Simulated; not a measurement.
# CuPt6: what a guessed cell relaxes into, part 3 of 3

Where does this trial cell of CuPt6 go when cell and atoms are let free?

DFT PBE, scalar-relativistic, plane waves, PAW. Earlier steps stand in the parts before.

## (4) Relaxation on the finer mesh

The end of the coarse run is made exact in the group found at a tolerance of 0.06 Å and reduced to its primitive cell.

Contents of input.yaml:

```yaml
crystal:
  lattice:
    - [-3.4667067315, 3.4667067315, 3.4667067315]
    - [3.4667067315, -3.4667067315, 3.4667067315]
    - [3.4667067315, 3.4667067315, -3.4667067315]
  atoms:
    - { symbol: Cu, position: [0.0, 0.0, 0.0] }
    - { symbol: Pt, position: [0.0, 0.3257217103, 0.3257217103] }
    - { symbol: Pt, position: [0.0, 0.6742782897, 0.6742782897] }
    - { symbol: Pt, position: [0.3257217103, 0.0, 0.3257217103] }
    - { symbol: Pt, position: [0.6742782897, 0.0, 0.6742782897] }
    - { symbol: Pt, position: [0.3257217103, 0.3257217103, 0.0] }
    - { symbol: Pt, position: [0.6742782897, 0.6742782897, 0.0] }
basis:
  ecutwfc: 420
kpoints:
  mp_grid: { grid: [8, 8, 8] }
hamiltonian:
  xc: pbe
scf:
  occupations: { method: gaussian, width: 0.1 }
output:
  forces: true
  stress: true
  eigenvalues: true
relax:
  adjacent_minimum: "off"
  f_tol: 0.01
  max_steps: 80
  cell: { stress_tol: 0.05 }
```

Command:

```sh
> dft run input.yaml --threads 1 --pin off --max-ram 2560MiB --backend cpu --events-out ev --progress --plain --runs-dir out
```

Standard output:

```text
Warning: RAYON_NUM_THREADS=1 ignored (pool sized by the plan → 1); use --threads N
Engine: dft, x86_64-unknown-linux-gnu
Pseudopotentials: kind: paw
Pseudopotential: Cu, paw, valence charge 19, recommended cutoff 420 eV (normal), Cu.paw
Pseudopotential: Pt, paw, valence charge 18, recommended cutoff 420 eV (normal), Pt.paw
Functional definition: PBE
  parameter kappa = 0.804
  parameter beta = 0.06672455060314922
  exchange = pbe_x(kappa = kappa, mu = beta*pi^2/3)
  correlation = pbe_c(beta = beta)
Crystal: 7 atoms, lattice volume = 166.652 Å³
Basis set: ecut = 420 eV, 3319 PW (Γ), exchange–correlation on 90×90×90 points (8 copies of the dense FFT grid, shifted against one another)
Bands: 77, of which v1, the nominal top of the filled ones, is band 64 counted from 1 (63 counted from 0)
Symmetry: 48 space group operations
Space group: Im-3m (ITA 229), of the structure as read, at distance tolerance 5.5e-5 Å
k-points: 29 of 512
Non-local potential: Cu, projectors of the file, l = 0: 3, l = 1: 2, l = 2: 3, l = 3: 1
Non-local potential: Pt, projectors of the file, l = 0: 3, l = 1: 2, l = 2: 2, l = 3: 1
PAW form: soft (Blöchl's): semilocal exchange-correlation on the pseudo side does not see the compensation charge
PAW one-centre angular grid: Cu, 590 points (default); XC on 64 Gauss nodes
PAW one-centre angular grid: Pt, 590 points (default); XC on 64 Gauss nodes
Initial density: superposition of atomic densities (neutral atoms: chi_scale 0, normalization atom), corrected by the library's trained network
Initial wavefunctions: pseudopotential atomic-orbital guess
Functional: x = pbe(κ = 0.804, μ = 0.2195149727645171), c = pbe(β = 0.06672455060314922)
SCF iter   1: F=—  HF=-81750.463677 eV  |F-HF|=—  |Δ(HF+E_count)|=         —  Δρ=1.44e-2  dr2=1.51e-1  ethr=1.77e-3  ⟨swp⟩=5.9  Hψ=8104  notcnv=0  defer=19
preconditioner: auto → LDOS  [metal: Δε(μ)=0.004 eV  Ē_g=6.524 eV  σ=0.100 eV  W_gap=0.02  n_scr=54 (ndim 8)  ℏωp=24.2 eV  f_vac=0.035  D(μ)=12.57/eV (n_scr^D=140)  β→1.0]
SCF iter   2: F=—  HF=-81750.441610 eV  |F-HF|=—  |Δ(HF+E_count)|=   2.21e-2  Δρ=2.65e-3  dr2=2.70e-2  ethr=1.19e-4  ⟨swp⟩=2.4  Hψ=3891  notcnv=0  defer=50
SCF iter   3: F=—  HF=-81750.447713 eV  |F-HF|=—  |Δ(HF+E_count)|=   6.10e-3  Δρ=6.09e-3  dr2=4.58e-2  ethr=2.13e-5  ⟨swp⟩=2.0  Hψ=4000  notcnv=0  defer=50
SCF iter   4: F=—  HF=-81750.437373 eV  |F-HF|=—  |Δ(HF+E_count)|=   1.03e-2  Δρ=1.50e-3  dr2=3.92e-3  ethr=2.13e-5  ⟨swp⟩=2.0  Hψ=3961  notcnv=0  defer=50
SCF iter   5: F=—  HF=-81750.437328 eV  |F-HF|=—  |Δ(HF+E_count)|=   4.50e-5  Δρ=1.02e-3  dr2=1.20e-3  ethr=3.09e-6  ⟨swp⟩=2.4  Hψ=3015  notcnv=0  defer=50
SCF iter   6: F=—  HF=-81750.437067 eV  |F-HF|=—  |Δ(HF+E_count)|=   2.60e-4  Δρ=1.11e-4  dr2=1.52e-5  ethr=9.45e-7  ⟨swp⟩=2.0  Hψ=3680  notcnv=0  defer=50
SCF iter   7: F=—  HF=-81750.437386 eV  |F-HF|=—  |Δ(HF+E_count)|=   3.19e-4  Δρ=4.52e-5  dr2=2.86e-6  ethr=1.20e-8  ⟨swp⟩=2.1  Hψ=3099  notcnv=0  defer=50
SCF iter   8: F=—  HF=-81750.437386 eV  |F-HF|=—  |Δ(HF+E_count)|=   1.63e-7  Δρ=9.79e-6  dr2=1.11e-7  ethr=2.25e-9  ⟨swp⟩=2.1  Hψ=2740  notcnv=0  defer=50
SCF iter   9: F=-81750.437386 eV  HF=-81750.437386 eV  |F-HF|=1.16e-8  |Δ(HF+E_count)|=   3.67e-9  Δρ=3.10e-6  dr2=1.17e-8  ethr=7.87e-11  ⟨swp⟩=8.6  Hψ=7754  notcnv=0
SCF 1 converged in 9 iterations: F = -81750.437386 eV  dr2 = 1.17e-8
relax step   1: F+E_penalty+E_count = -81750.43738582 eV  Δ(F+E_penalty+E_count) = +0.000e0 eV  max|allowed force component| = 3.891e-2 eV/Å  Δτ_max = 0.0000 Å  P = +0.071 GPa  Ω = 166.652 Å³  (9 SCF iters, dr2 threshold 1.00e-7 eV, accepted)
Crystal: 7 atoms, lattice volume = 166.893 Å³
Initial density: handed on by an earlier stage of this run
Initial wavefunctions: those handed on with the density
iter 1 solved again at ethr=5.47e-8 eV; its pass at ethr=3.10e-3 eV (dr2=6.95e-5 eV) is discarded
SCF iter   1: F=—  HF=-81750.437434 eV  |F-HF|=—  |Δ(HF+E_count)|=         —  Δρ=3.35e-4  dr2=9.76e-5  ethr=5.47e-8  ⟨swp⟩=3.0  Hψ=8309  notcnv=0
preconditioner: auto → LDOS  [metal: Δε(μ)=0.007 eV  Ē_g=6.492 eV  σ=0.100 eV  W_gap=0.04  n_scr=54 (ndim 8)  ℏωp=24.2 eV  f_vac=0.027  D(μ)=13.13/eV (n_scr^D=140)  β→1.0]
SCF iter   2: F=—  HF=-81750.437416 eV  |F-HF|=—  |Δ(HF+E_count)|=   1.80e-5  Δρ=1.48e-4  dr2=2.54e-5  ethr=5.47e-8  ⟨swp⟩=2.0  Hψ=3741  notcnv=0
SCF iter   3: F=—  HF=-81750.437411 eV  |F-HF|=—  |Δ(HF+E_count)|=   4.24e-6  Δρ=3.55e-5  dr2=2.62e-6  ethr=2.00e-8  ⟨swp⟩=2.2  Hψ=3592  notcnv=0
SCF iter   4: F=—  HF=-81750.437411 eV  |F-HF|=—  |Δ(HF+E_count)|=   1.96e-7  Δρ=5.05e-5  dr2=3.17e-6  ethr=2.06e-9  ⟨swp⟩=2.0  Hψ=4073  notcnv=0
SCF iter   5: F=—  HF=-81750.437411 eV  |F-HF|=—  |Δ(HF+E_count)|=   3.21e-7  Δρ=1.93e-5  dr2=6.75e-7  ethr=2.06e-9  ⟨swp⟩=2.0  Hψ=2520  notcnv=0
SCF iter   6: F=—  HF=-81750.437411 eV  |F-HF|=—  |Δ(HF+E_count)|=   5.40e-8  Δρ=1.19e-5  dr2=1.59e-7  ethr=5.32e-10  ⟨swp⟩=1.7  Hψ=2623  notcnv=0
SCF iter   7: F=-81750.437411 eV  HF=-81750.437411 eV  |F-HF|=4.71e-9  |Δ(HF+E_count)|=   2.40e-8  Δρ=2.04e-6  dr2=5.92e-9  ethr=7.45e-11  ⟨swp⟩=4.0  Hψ=6857  notcnv=0
SCF 2 converged in 7 iterations: F = -81750.437411 eV  dr2 = 5.92e-9
relax step   2: F+E_penalty+E_count = -81750.43741074 eV  Δ(F+E_penalty+E_count) = -2.492e-5 eV  max|allowed force component| = 1.659e-2 eV/Å  Δτ_max = 0.0014 Å  P = -0.053 GPa  Ω = 166.893 Å³  energy of the carried Pulay correction = -8.195e-5 eV  (7 SCF iters, dr2 threshold 9.46e-8 eV, accepted)
Crystal: 7 atoms, lattice volume = 166.789 Å³
iter 1 solved again at ethr=6.03e-9 eV; its pass at ethr=3.10e-3 eV (dr2=7.66e-6 eV) is discarded
SCF iter   1: F=—  HF=-81750.437487 eV  |F-HF|=—  |Δ(HF+E_count)|=         —  Δρ=1.08e-4  dr2=1.20e-5  ethr=6.03e-9  ⟨swp⟩=3.0  Hψ=8568  notcnv=0
preconditioner: auto → LDOS  [metal: Δε(μ)=0.007 eV  Ē_g=6.495 eV  σ=0.100 eV  W_gap=0.04  n_scr=54 (ndim 8)  ℏωp=24.2 eV  f_vac=0.027  D(μ)=13.15/eV (n_scr^D=140)  β→1.0]
SCF iter   2: F=—  HF=-81750.437485 eV  |F-HF|=—  |Δ(HF+E_count)|=   2.16e-6  Δρ=5.62e-5  dr2=3.47e-6  ethr=6.03e-9  ⟨swp⟩=2.0  Hψ=3748  notcnv=0
SCF iter   3: F=—  HF=-81750.437485 eV  |F-HF|=—  |Δ(HF+E_count)|=   5.61e-7  Δρ=1.45e-5  dr2=4.31e-7  ethr=2.73e-9  ⟨swp⟩=2.0  Hψ=3878  notcnv=0
SCF iter   4: F=—  HF=-81750.437484 eV  |F-HF|=—  |Δ(HF+E_count)|=   6.53e-8  Δρ=2.10e-5  dr2=5.24e-7  ethr=3.39e-10  ⟨swp⟩=2.0  Hψ=4082  notcnv=0
SCF iter   5: F=—  HF=-81750.437484 eV  |F-HF|=—  |Δ(HF+E_count)|=   2.61e-8  Δρ=1.67e-5  dr2=3.17e-7  ethr=3.39e-10  ⟨swp⟩=1.0  Hψ=2233  notcnv=0
SCF iter   6: F=—  HF=-81750.437484 eV  |F-HF|=—  |Δ(HF+E_count)|=   4.06e-8  Δρ=5.90e-6  dr2=4.12e-8  ethr=2.50e-10  ⟨swp⟩=1.9  Hψ=2443  notcnv=0
SCF iter   7: F=-81750.437484 eV  HF=-81750.437484 eV  |F-HF|=1.19e-9  |Δ(HF+E_count)|=   5.52e-9  Δρ=1.01e-6  dr2=1.45e-9  ethr=1.35e-11  ⟨swp⟩=4.0  Hψ=6917  notcnv=0
SCF 3 converged in 7 iterations: F = -81750.437484 eV  dr2 = 1.45e-9
relax step   3: F+E_penalty+E_count = -81750.43748436 eV  Δ(F+E_penalty+E_count) = -7.363e-5 eV  max|allowed force component| = 2.564e-4 eV/Å  Δτ_max = 0.0004 Å  P = +0.001 GPa  Ω = 166.789 Å³  energy of the carried Pulay correction = -4.658e-5 eV  (7 SCF iters, dr2 threshold 1.72e-8 eV, accepted)
Initial wavefunctions: pseudopotential atomic-orbital guess (no wavefunctions were taken with the density)
iter 1 solved again at ethr=2.11e-7 eV; its pass at ethr=3.10e-3 eV (dr2=2.68e-4 eV) is discarded
SCF iter   1: F=—  HF=-81750.437254 eV  |F-HF|=—  |Δ(HF+E_count)|=         —  Δρ=2.93e-6  dr2=5.22e-9  ethr=2.11e-7  ⟨swp⟩=3.0  Hψ=13590  notcnv=0
eigensolver tolerance schedule: the retry pair's looser diagonalisation over-reported the residual by 51342.44 of it (diagonalisation noise at an unbounded share of the residual, at the tolerance the schedule requests for it); recorded, not acted on — ethr = c·dr2/N_el stays at c = 1.0e-1
preconditioner: auto → LDOS  [metal: Δε(μ)=0.007 eV  Ē_g=6.495 eV  σ=0.100 eV  W_gap=0.04  n_scr=54 (ndim 8)  ℏωp=24.2 eV  f_vac=0.027  D(μ)=13.14/eV (n_scr^D=140)  β→1.0]
SCF iter   2: F=—  HF=-81750.437546 eV  |F-HF|=—  |Δ(HF+E_count)|=   2.93e-4  Δρ=1.54e-6  dr2=4.05e-9  ethr=4.11e-12  ⟨swp⟩=3.2  Hψ=5421  notcnv=0
SCF iter   3: F=—  HF=-81750.437546 eV  |F-HF|=—  |Δ(HF+E_count)|=   1.50e-9  Δρ=1.17e-6  dr2=1.89e-9  ethr=3.19e-12  ⟨swp⟩=2.1  Hψ=4029  notcnv=0
SCF iter   4: F=—  HF=-81750.437546 eV  |F-HF|=—  |Δ(HF+E_count)|=  1.89e-10  Δρ=4.58e-7  dr2=4.13e-10  ethr=1.49e-12  ⟨swp⟩=1.7  Hψ=2345  notcnv=0
SCF iter   5: F=—  HF=-81750.437546 eV  |F-HF|=—  |Δ(HF+E_count)|=  1.46e-10  Δρ=8.28e-7  dr2=7.23e-10  ethr=1.00e-12  ⟨swp⟩=2.2  Hψ=3017  notcnv=0
SCF iter   6: F=—  HF=-81750.437546 eV  |F-HF|=—  |Δ(HF+E_count)|=  1.46e-10  Δρ=2.21e-7  dr2=7.19e-11  ethr=1.00e-12  ⟨swp⟩=3.0  Hψ=8303  notcnv=0
SCF iter   7: F=-81750.437546 eV  HF=-81750.437546 eV  |F-HF|=1.46e-11  |Δ(HF+E_count)|=  1.46e-11  Δρ=6.16e-8  dr2=4.05e-12  ethr=1.00e-12  ⟨swp⟩=3.9  Hψ=6144  notcnv=0
SCF 4 converged in 7 iterations: F = -81750.437546 eV  dr2 = 4.05e-12
relax step   4: F+E_penalty+E_count = -81750.43754625 eV  Δ(F+E_penalty+E_count) = -6.188e-5 eV  max|allowed force component| = 2.561e-4 eV/Å  Δτ_max = 0.0000 Å  P = +0.000 GPa  Ω = 166.789 Å³  stress off target by 1.95e-4 GPa  SCF on the basis re-selected at this cell (its energy is not comparable with the rows above)  (7 SCF iters)
basis re-selected at this cell: Δ(F+E_penalty+E_count) = -6.188e-5 eV, ΔP = -0.000 GPa vs the last step (what re-selecting the basis moved, of the pressure what is left beyond the Pulay correction that the steps carried, after the strain that the cell walked since its last selection, with what the two solves' SCF thresholds leave and, on support functions, any second-order correction that the steps lacked; it is no measure of the basis error at this ecutwfc). This SCF's stress stands 1.95e-4 GPa from its target on what of the cell is left free (relax.cell.stress_tol is 5.00e-2 GPa) and its largest allowed force component is 2.56e-4 eV/Å (relax.f_tol is 1.00e-2 eV/Å): within both
SCF converged after 7 iterations
Free energy (F): -81750.437546 eV
Harris-Foulkes:  -81750.437546 eV  (|F-HF|=1.46e-11)
Internal energy: -81750.371827 eV  (E = F + TS)
E sigma→0 (E₀):  -81750.404686 eV
Entropy (-TS):   -0.065720 eV (-9.389 meV/atom)
Fermi energy:    11.211702 eV
--- Per-component energies (eV) ---
  E_band       = -2412.046944
  E_kinetic    = 4117.005222
  E_local      = -20928.874152  (includes V_loc(G=0)·N_el)
  E_nonlocal   = 1598.694020
  E_hartree    = 8446.420977
  E_xc         = -1645.356619
  E_vxc        = -1911.560051  (∫ρ·V_xc dr)
  E_paw        = -58386.596072  (= ΣΔE_a)
  E_vpaw       = -2180.155279  (= ΣTr[D̂ρ^β])
  E_aug_tail   = 0.001488  (compensation charges beyond the density's cutoff)
  E_ewald      = -14951.666689
  E_smearing   = -0.065720  (= −TS)
  E_closure    = 0.000000  (closes the sum)
  Σ components = -81750.437546   (vs F -81750.437546, Δ=0.00e0)
--- Forces (eV/Å), atoms counted from 1 ---
  atom   1  Cu     0.00000000    -0.00000000    -0.00000000
  atom   2  Pt     0.00025608     0.00000000    -0.00000000
  atom   3  Pt    -0.00025608    -0.00000000    -0.00000000
  atom   4  Pt    -0.00000000     0.00025608     0.00000000
  atom   5  Pt     0.00000000    -0.00025608    -0.00000000
  atom   6  Pt    -0.00000000    -0.00000000     0.00025608
  atom   7  Pt    -0.00000000     0.00000000    -0.00025608
  max |Σ_I F_I| component: 3.18e-17 eV/Å
--- Stress (GPa, compression-positive) ---
        0.000195       0.000000       0.000000
       -0.000000       0.000195       0.000000
       -0.000000      -0.000000       0.000195
  P = ⅓ Tr σ = 0.0002 GPa (0.002 kbar)
--- Band table (eV; the first three rows and the last of 29) ---
  k-point 0: bands = ["-101.7099", "-86.1298", "-86.1279", "-86.1279", "-86.0913", "-86.0913", "-86.0913", "-59.0987", "-59.0987", "-59.0987", "-41.0795", "-41.0393", "-41.0393", "-40.5466", "-40.5466", "-40.5466", "-40.1642", "-40.1642", "-40.1642", "-40.1624", "-40.1624", "-40.1624", "-40.1241", "-40.1241", "-40.1241", "-40.0977", "-40.0977", "-40.0977", "3.8093", "5.6101", "5.6101", "6.9223", "6.9223", "6.9223", "7.2394", "7.4376", "7.4376", "7.4376", "8.1639", "8.1639", "8.1639", "9.0079", "9.0079", "9.5739", "9.5739", "9.5739", "9.7934", "9.7934", "9.9588", "9.9588", "9.9588", "10.0747", "10.2425", "10.2425", "10.2425", "10.3994", "10.3994", "10.7599", "10.8107", "10.8107", "10.8107", "11.4095", "11.4095", "11.4095", "11.8333", "12.3517", "12.3517", "12.5279", "12.5279", "12.5279", "15.8549", "15.8549", "15.8549", "16.6563", "16.6563", "16.6563", "20.6141"]
  k-point 1: bands = ["-101.7099", "-86.1297", "-86.1280", "-86.1279", "-86.0913", "-86.0913", "-86.0912", "-59.0987", "-59.0987", "-59.0987", "-41.0765", "-41.0403", "-41.0397", "-40.5493", "-40.5466", "-40.5454", "-40.1661", "-40.1651", "-40.1637", "-40.1631", "-40.1627", "-40.1615", "-40.1230", "-40.1226", "-40.1217", "-40.0992", "-40.0985", "-40.0983", "3.9080", "5.6244", "5.6609", "6.8143", "6.8685", "6.8692", "7.3148", "7.4114", "7.4569", "7.5531", "8.1936", "8.2314", "8.2632", "8.9681", "9.0357", "9.3452", "9.4515", "9.4601", "9.5678", "9.5808", "9.8840", "9.9117", "9.9774", "10.1464", "10.2379", "10.2936", "10.3710", "10.4057", "10.7212", "10.7331", "10.7336", "10.7650", "10.8171", "11.2009", "11.2508", "11.2528", "11.3843", "12.2109", "12.2147", "12.7145", "13.0228", "13.4419", "15.2648", "15.5212", "16.1046", "16.8875", "17.3927", "17.5254", "19.9739"]
  k-point 2: bands = ["-101.7099", "-86.1294", "-86.1282", "-86.1280", "-86.0915", "-86.0913", "-86.0909", "-59.0987", "-59.0987", "-59.0987", "-41.0687", "-41.0430", "-41.0411", "-40.5558", "-40.5466", "-40.5424", "-40.1709", "-40.1670", "-40.1635", "-40.1634", "-40.1633", "-40.1579", "-40.1199", "-40.1185", "-40.1166", "-40.1032", "-40.1011", "-40.1004", "4.1804", "5.6762", "5.8096", "6.6295", "6.7599", "6.7835", "7.3019", "7.3367", "7.5452", "7.8159", "8.2715", "8.3447", "8.4944", "8.5536", "8.7766", "9.2487", "9.2699", "9.2966", "9.4394", "9.6024", "9.7030", "9.7819", "9.9970", "10.0605", "10.1744", "10.2409", "10.3073", "10.4200", "10.5875", "10.5876", "10.7611", "10.8139", "10.8491", "10.9779", "11.1214", "11.2276", "11.3152", "11.8845", "12.1448", "12.9990", "13.8528", "14.4899", "14.5729", "15.6865", "16.8169", "17.5620", "18.5356", "18.9235", "18.9259"]
  k-point 28: bands = ["-101.7099", "-86.1297", "-86.1279", "-86.1279", "-86.0913", "-86.0913", "-86.0913", "-59.0987", "-59.0987", "-59.0987", "-41.0782", "-41.0399", "-41.0399", "-40.5466", "-40.5466", "-40.5466", "-40.1674", "-40.1674", "-40.1674", "-40.1593", "-40.1593", "-40.1593", "-40.1235", "-40.1235", "-40.1235", "-40.0983", "-40.0983", "-40.0983", "4.1735", "5.5320", "5.5320", "6.9870", "6.9870", "6.9870", "7.3199", "7.3199", "7.3199", "8.2892", "8.2892", "8.5020", "8.5020", "8.5020", "9.1386", "9.5772", "9.5772", "9.6185", "9.7032", "9.7032", "9.7032", "9.8167", "9.8167", "9.8167", "10.0412", "10.4114", "10.4114", "10.4114", "10.5934", "10.5934", "10.5934", "10.7194", "10.7194", "10.7956", "10.7956", "10.7956", "11.2656", "11.2656", "11.4091", "11.4091", "11.4091", "14.3263", "17.9937", "17.9937", "17.9937", "18.2488", "18.2488", "18.2488", "22.3065"]
--- Relaxed structure (3 steps of the walk, 3 accepted, 1 SCFs on fresh bases) ---
  F+E_penalty+E_count = -81750.43754625 eV   max|allowed force component| = 2.561e-4 eV/Å   (the final SCF, on the basis selected at the relaxed cell)
  cell:  # Å, volume = 166.7892 Å³
    - [-3.4676556543392767, 3.4676556543392767, 3.4676556543392767]
    - [3.4676556543392767, -3.4676556543392767, 3.4676556543392767]
    - [3.4676556543392767, 3.4676556543392767, -3.4676556543392767]
  atoms:
    - { symbol: Cu, position: [5.5847680751815876e-21, -4.467814460145273e-21, -3.3508608451089473e-21] }
    - { symbol: Pt, position: [5.584768075181595e-21, 0.32557902180546744, 0.32557902180546744] }
    - { symbol: Pt, position: [5.584768075181669e-21, 0.6744209781945326, 0.6744209781945326] }
    - { symbol: Pt, position: [0.32557902180546744, -4.4678144601452526e-21, 0.32557902180546744] }
    - { symbol: Pt, position: [0.6744209781945326, -4.46781446014534e-21, 0.6744209781945326] }
    - { symbol: Pt, position: [0.32557902180546744, 0.32557902180546744, -3.3508608451089827e-21] }
    - { symbol: Pt, position: [0.6744209781945326, 0.6744209781945326, -3.3508608451090064e-21] }
```

Run time: 27 s. Hardware: 1 thread of AMD EPYC 9R45 (Zen 5), shared host; peak memory 0.76 GiB.

The steps of the relaxation:

| step | E - E(step 1) (eV/cell) | largest force component (eV/Å) | pressure (GPa) | volume (Å³) |
| --- | --- | --- | --- | --- |
| 1 | 0.0000 | 0.0389 | 0.07 | 166.65 |
| 2 | 0.0000 | 0.0166 | -0.05 | 166.89 |
| 3 | -0.0001 | 0.0003 | 0.00 | 166.79 |
| 4 | -0.0002 | 0.0003 | 0.00 | 166.79 |

Step 1 is the start. Step 4 repeats the geometry before it on a plane-wave basis chosen anew for that cell, so its energy need not be comparable with the rows above.

Lengths and angles in the start's conventional setting:

|  | before | after | change |
| --- | --- | --- | --- |
| a (Å) | 6.933 | 6.935 | 0.0 % |
| b (Å) | 6.933 | 6.935 | 0.0 % |
| c (Å) | 6.933 | 6.935 | 0.0 % |
| volume (Å³/atom) | 23.81 | 23.83 | +0.1 % |
| shortest distance (Å) | 2.258 | 2.258 | 0.0 % |
| space group (0.01 Å) | Im-3m | Im-3m | same |

The run keeps the 48 symmetry operations of the start, so it could not have lowered the symmetry.

## (5) Outcome

What follows sums up all 3 parts. Changes of volume or cell count from the first structure of part 1.

| quantity | value |
| --- | --- |
| symmetry at the end (tolerance 0.05 Å) | space group Im-3m (No. 229) |
| conventional cell | a = 6.935 Å, b = 6.935 Å, c = 6.935 Å, α = 90.00°, β = 90.00°, γ = 90.00° |
| volume | 23.83 Å³/atom |
| energy over the elements | +1.84 eV/atom |
| gap on the mesh | none (metal) |

**Reading.** The space group Im-3m (No. 229) is kept, and the volume per atom grows by 14.4 % from the first guess. With a positive formation energy it can't be a ground state. No finished test with a distortion of lower symmetry is shown, so the end may be a saddle point. Spin-orbit coupling is left out for Pt.
